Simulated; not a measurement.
# H2Br (doublet): wave-function methods side by side at distance Br1–H2 along a hydrogen transfer = 1.421 Å, cc-pVDZ, part 2 of 2

Gaussian basis; cc-pVDZ, core rule «outside noble gas», up to 14 orbitals frozen. Earlier steps stand in the parts before.

## 14. CASSCF and MRCISD+Q, 9 electrons in 6 orbitals

The input, in.yaml:

```yaml
crystal:
  periodic: [false, false, false]
  atoms:
    - {symbol: Br, position_ang: [0.000000, 0.000000, -1.407867]}
    - {symbol: H, position_ang: [0.000000, 0.000000, 0.012733]}
    - {symbol: H, position_ang: [0.000000, 0.000000, 1.395133]}
basis:
  gaussian: {orbitals: cc-pVDZ}
magnetization: {spin_polarized: false, initial_magnetization: 1}
correlation: {method: fic_mrcisd_q, electrons: outside_noble_gas, active_space: {window: {electrons: 9, orbitals: 6}, shells: [{species: Br, l: s, shell: 4}, {species: Br, l: p, shell: 4}, {species: H, l: s, shell: 1}]}}
```

Command:

```console
$ dft run in.yaml --threads 1 --pin off --events-out ev --progress --plain --max-ram 4096MiB --backend cpu
```

Output (excerpt; [...] marks lines left out):

```text
Functional definition: HF
  name "HF"
  cite "Fock, Z. Phys. 61, 126 (1930) doi:10.1007/BF01340294"
  parent pbe
[...]
657 factors; integrals over basis functions are off by at most 1.7e-7 eV
[...]
mean field -70027.36038560 eV, -2573.4580279212 hartree, gradient 2.9e-6 eV, S^2 0.750000; 0 other end points of the search recorded, 0 dependent functions left out
reference -70027.36038560 eV, -2573.4580279212 hartree; 19, 18 occupied and 18, 19 virtual orbitals, 657 factors
state -70027.86857293 eV, -2573.4767034611 hartree
contracted CI cycle   1: correlation 0.00000000 eV, 0.0000000000 hartree, residual 1.49e1 eV
contracted CI cycle   2: correlation -3.27630059 eV, -0.1204018261 hartree, residual 2.42e0 eV
contracted CI cycle   3: correlation -3.36541523 eV, -0.1236767287 hartree, residual 4.90e-1 eV
contracted CI cycle   4: correlation -3.36936634 eV, -0.1238219292 hartree, residual 1.07e-1 eV
contracted CI cycle   5: correlation -3.36952398 eV, -0.1238277224 hartree, residual 1.96e-2 eV
contracted CI cycle   6: correlation -3.36952920 eV, -0.1238279142 hartree, residual 3.71e-3 eV
contracted CI cycle   7: correlation -3.36952940 eV, -0.1238279214 hartree, residual 7.14e-4 eV
state -70027.86857293 eV, -2573.4767034611 hartree; corrected -70031.42092597 eV, -2573.6072500273 hartree
Total energy: -70031.42092597 eV, -2573.6072500273 hartree
Checks for a lower state left out: starts, orbital_swaps
```

Wall time 2.7 s (1 thread of AMD EPYC 7R13, shared host).

From the report: 32 determinants; active occupations 2.00, 2.00, 2.00, 1.97, 1.00, 0.03.

## 15. CASSCF and NEVPT2, 9 electrons in 6 orbitals

The input, in.yaml:

```yaml
crystal:
  periodic: [false, false, false]
  atoms:
    - {symbol: Br, position_ang: [0.000000, 0.000000, -1.407867]}
    - {symbol: H, position_ang: [0.000000, 0.000000, 0.012733]}
    - {symbol: H, position_ang: [0.000000, 0.000000, 1.395133]}
basis:
  gaussian: {orbitals: cc-pVDZ}
magnetization: {spin_polarized: false, initial_magnetization: 1}
correlation: {method: sc_nevpt2, electrons: outside_noble_gas, active_space: {window: {electrons: 9, orbitals: 6}, shells: [{species: Br, l: s, shell: 4}, {species: Br, l: p, shell: 4}, {species: H, l: s, shell: 1}]}}
```

The command is unchanged.

Output:

```text
Functional definition: HF
  name "HF"
  cite "Fock, Z. Phys. 61, 126 (1930) doi:10.1007/BF01340294"
  parent pbe
  exchange = exact_x
  correlation = 0
657 factors; integrals over basis functions are off by at most 1.7e-7 eV
mean field evaluation 1: about -70026.4195 eV, gradient 1.0e1 eV
mean field evaluation 2: about -70026.4253 eV, gradient 1.0e1 eV
mean field evaluation 4: about -70027.3385 eV, gradient 1.5e0 eV
mean field evaluation 8: about -70027.3604 eV, gradient 4.4e-4 eV
mean field -70027.36038560 eV, -2573.4580279212 hartree, gradient 2.9e-6 eV, S^2 0.750000; 0 other end points of the search recorded, 0 dependent functions left out
reference -70027.36038560 eV, -2573.4580279212 hartree; 19, 18 occupied and 18, 19 virtual orbitals, 657 factors
state -70027.86857293 eV, -2573.4767034611 hartree
state -70027.86857293 eV, -2573.4767034611 hartree; corrected -70030.64659709 eV, -2573.5787939659 hartree
Total energy: -70030.64659709 eV, -2573.5787939659 hartree
Checks for a lower state left out: starts, orbital_swaps
```

Run time: 1.6 s. Hardware: 1 thread of AMD EPYC 7R13, shared host.

From the report: 32 determinants; active occupations 2.00, 2.00, 2.00, 1.97, 1.00, 0.03.

## 16. Full CI

The input, in.yaml:

```yaml
crystal:
  periodic: [false, false, false]
  atoms:
    - {symbol: Br, position_ang: [0.000000, 0.000000, -1.407867]}
    - {symbol: H, position_ang: [0.000000, 0.000000, 0.012733]}
    - {symbol: H, position_ang: [0.000000, 0.000000, 1.395133]}
basis:
  gaussian: {orbitals: cc-pVDZ}
magnetization: {spin_polarized: false, initial_magnetization: 1}
correlation: {method: fci, electrons: outside_noble_gas}
```

Command:

```console
$ dft run in.yaml --threads 2 --pin off --events-out ev --progress --plain --max-ram 24576MiB --backend cuda --devices 0, --max-vram 18GiB
```

Output:

```text
Functional definition: HF
  name "HF"
  cite "Fock, Z. Phys. 61, 126 (1930) doi:10.1007/BF01340294"
  parent pbe
  exchange = exact_x
  correlation = 0
657 factors; integrals over basis functions are off by at most 1.7e-7 eV
mean field evaluation 1: about -70026.4195 eV, gradient 1.0e1 eV
mean field evaluation 2: about -70026.4253 eV, gradient 1.0e1 eV
mean field evaluation 4: about -70027.3384 eV, gradient 1.5e0 eV
mean field evaluation 8: about -70027.3604 eV, gradient 4.4e-4 eV
mean field -70027.36038560 eV, -2573.4580279212 hartree, gradient 2.9e-6 eV, S^2 0.750000; 0 other end points of the search recorded, 0 dependent functions left out
mean field evaluation 16: about -70027.3971 eV, gradient 2.9e-1 eV
14 core orbitals not correlated: weight in the atoms' cores, before any rotation towards them, 1.000 or more for the frozen orbitals, at most 0.000 for the correlated occupied ones
reference -70027.36038560 eV, -2573.4580279212 hartree; 5, 4 occupied and 18, 19 virtual orbitals, 657 factors
state -70031.41952347 eV, -2573.6071984864 hartree
Total energy: -70031.41952347 eV, -2573.6071984864 hartree
```

It took 13 s on 1 × H100 (card shared with other runs) with 2 threads of AMD EPYC 7R13, shared host; peak host memory 0.82 GiB.

From the report: 74,488,220 determinants, symmetry A1.

## 17. How many determinants matter

Natural occupations of the FCI state about the gap (report; correlated orbitals 1 to 10): 1.983, 1.963, 1.963, 1.950, 1.000, 0.038, 0.015, 0.015, 0.015, 0.015. The count of effectively unpaired electrons, Σ n²(2 − n)², is 1.03; a single determinant of this spin has 1.

## 18. The ladder

The yardstick is full CI for this spin, exact in this basis with these frozen cores. Rows without a time come out of other runs: HF, MP2 and CCSD of CCSD(T), CCSDT of CCSDT(Q), CASSCF and MRCISD of the multireference runs.

Differences are taken before rounding.

```
          method  energy from the lowest RHF (meV)  from FCI (meV)        time
             RHF                               0.0         +4059.2            
             UHF                             -39.0         +4020.2            
            RMP2                           -3539.9          +519.3            
            UMP2                           -3545.1          +514.0            
            CISD                           -3821.4          +237.8       1.6 s
           RCCSD                           -3983.5           +75.7            
           UCCSD                           -3984.3           +74.8            
        RCCSD(T)                           -4044.8           +14.4       1.1 s
        UCCSD(T)                           -4045.0           +14.1       1.1 s
         BCCD(T)                           -4044.8           +14.3       1.2 s
          RCCSDT                           -4052.2            +6.9            
          UCCSDT                           -4052.4            +6.8            
          CISDTQ                           -4053.6            +5.5  12 s (GPU)
       RCCSDT(Q)                           -4058.5            +0.6        11 s
       UCCSDT(Q)                           -4058.6            +0.5         6 s
         RCCSDTQ                           -4058.9            +0.2  24 s (GPU)
         UCCSDTQ                           -4059.0            +0.2  15 s (GPU)
     CASSCF pair                            -468.2         +3590.9            
     NEVPT2 pair                           -3583.4          +475.7       1.2 s
  CASSCF valence                            -508.2         +3551.0            
  NEVPT2 valence                           -3286.2          +772.9       1.6 s
  MRCISD valence                           -3877.7          +181.4            
MRCISD+Q valence                           -4060.6            -1.4       2.7 s
             FCI                           -4059.2               0  13 s (GPU)
```

Some runs used a GPU and others CPU threads alone; cost is compared among the CPU runs only.

Among the levels timed on like hardware, those that no quicker one beats, quickest first: UCCSD(T) (1.1 s, +14.1 meV); MRCISD+Q valence (2.7 s, -1.4 meV); UCCSDT(Q) (6 s, +0.5 meV).

Not comparable, so not listed: CASSCF and MRCISD+Q, 3 electrons in 3 orbitals (they don't share determinant, frozen orbitals or solution with the rows shown, or repeat one).

## 19. Outcome

What follows sums up all 2 parts.

| quantity | value |
| --- | --- |
| FCI below the RHF energy | -4.0592 eV |
| RMP2 from FCI | +519.3 meV |
| UMP2 from FCI | +514.0 meV |
| RCCSD from FCI | +75.7 meV |
| RCCSD(T) from FCI | +14.4 meV |
| UCCSD(T) from FCI | +14.1 meV |
| RCCSDT(Q) from FCI | +0.6 meV |
| UCCSDT(Q) from FCI | +0.5 meV |
| NEVPT2 pair from FCI | +475.7 meV |
| NEVPT2 valence from FCI | +772.9 meV |
| MRCISD+Q valence from FCI | -1.4 meV |
| levels within 1 kcal/mol (43 meV) | RCCSD(T), UCCSD(T), BCCD(T), RCCSDT, UCCSDT, CISDTQ, RCCSDT(Q), UCCSDT(Q), RCCSDTQ, UCCSDTQ, MRCISD+Q valence |
| T1 diagnostic | 0.015 |
| effectively unpaired electrons | 1.03 |

In words: RCCSD(T) misses by +14.4 meV, 0.4 % of the correlation energy. One determinant dominates. Of the multireference levels listed MRCISD+Q valence comes nearest in total energy (-1.4 meV), which doesn't show that its space is the better one. These misses are within one basis, not against nature; the frozen cores of restricted and unrestricted runs differ, which can shift their rows.

For cost: UCCSDT(Q) gets within 0.5 meV in 6 s; the quickest level in the cost chart, UCCSD(T), takes 1.1 s and misses by 14.1 meV.
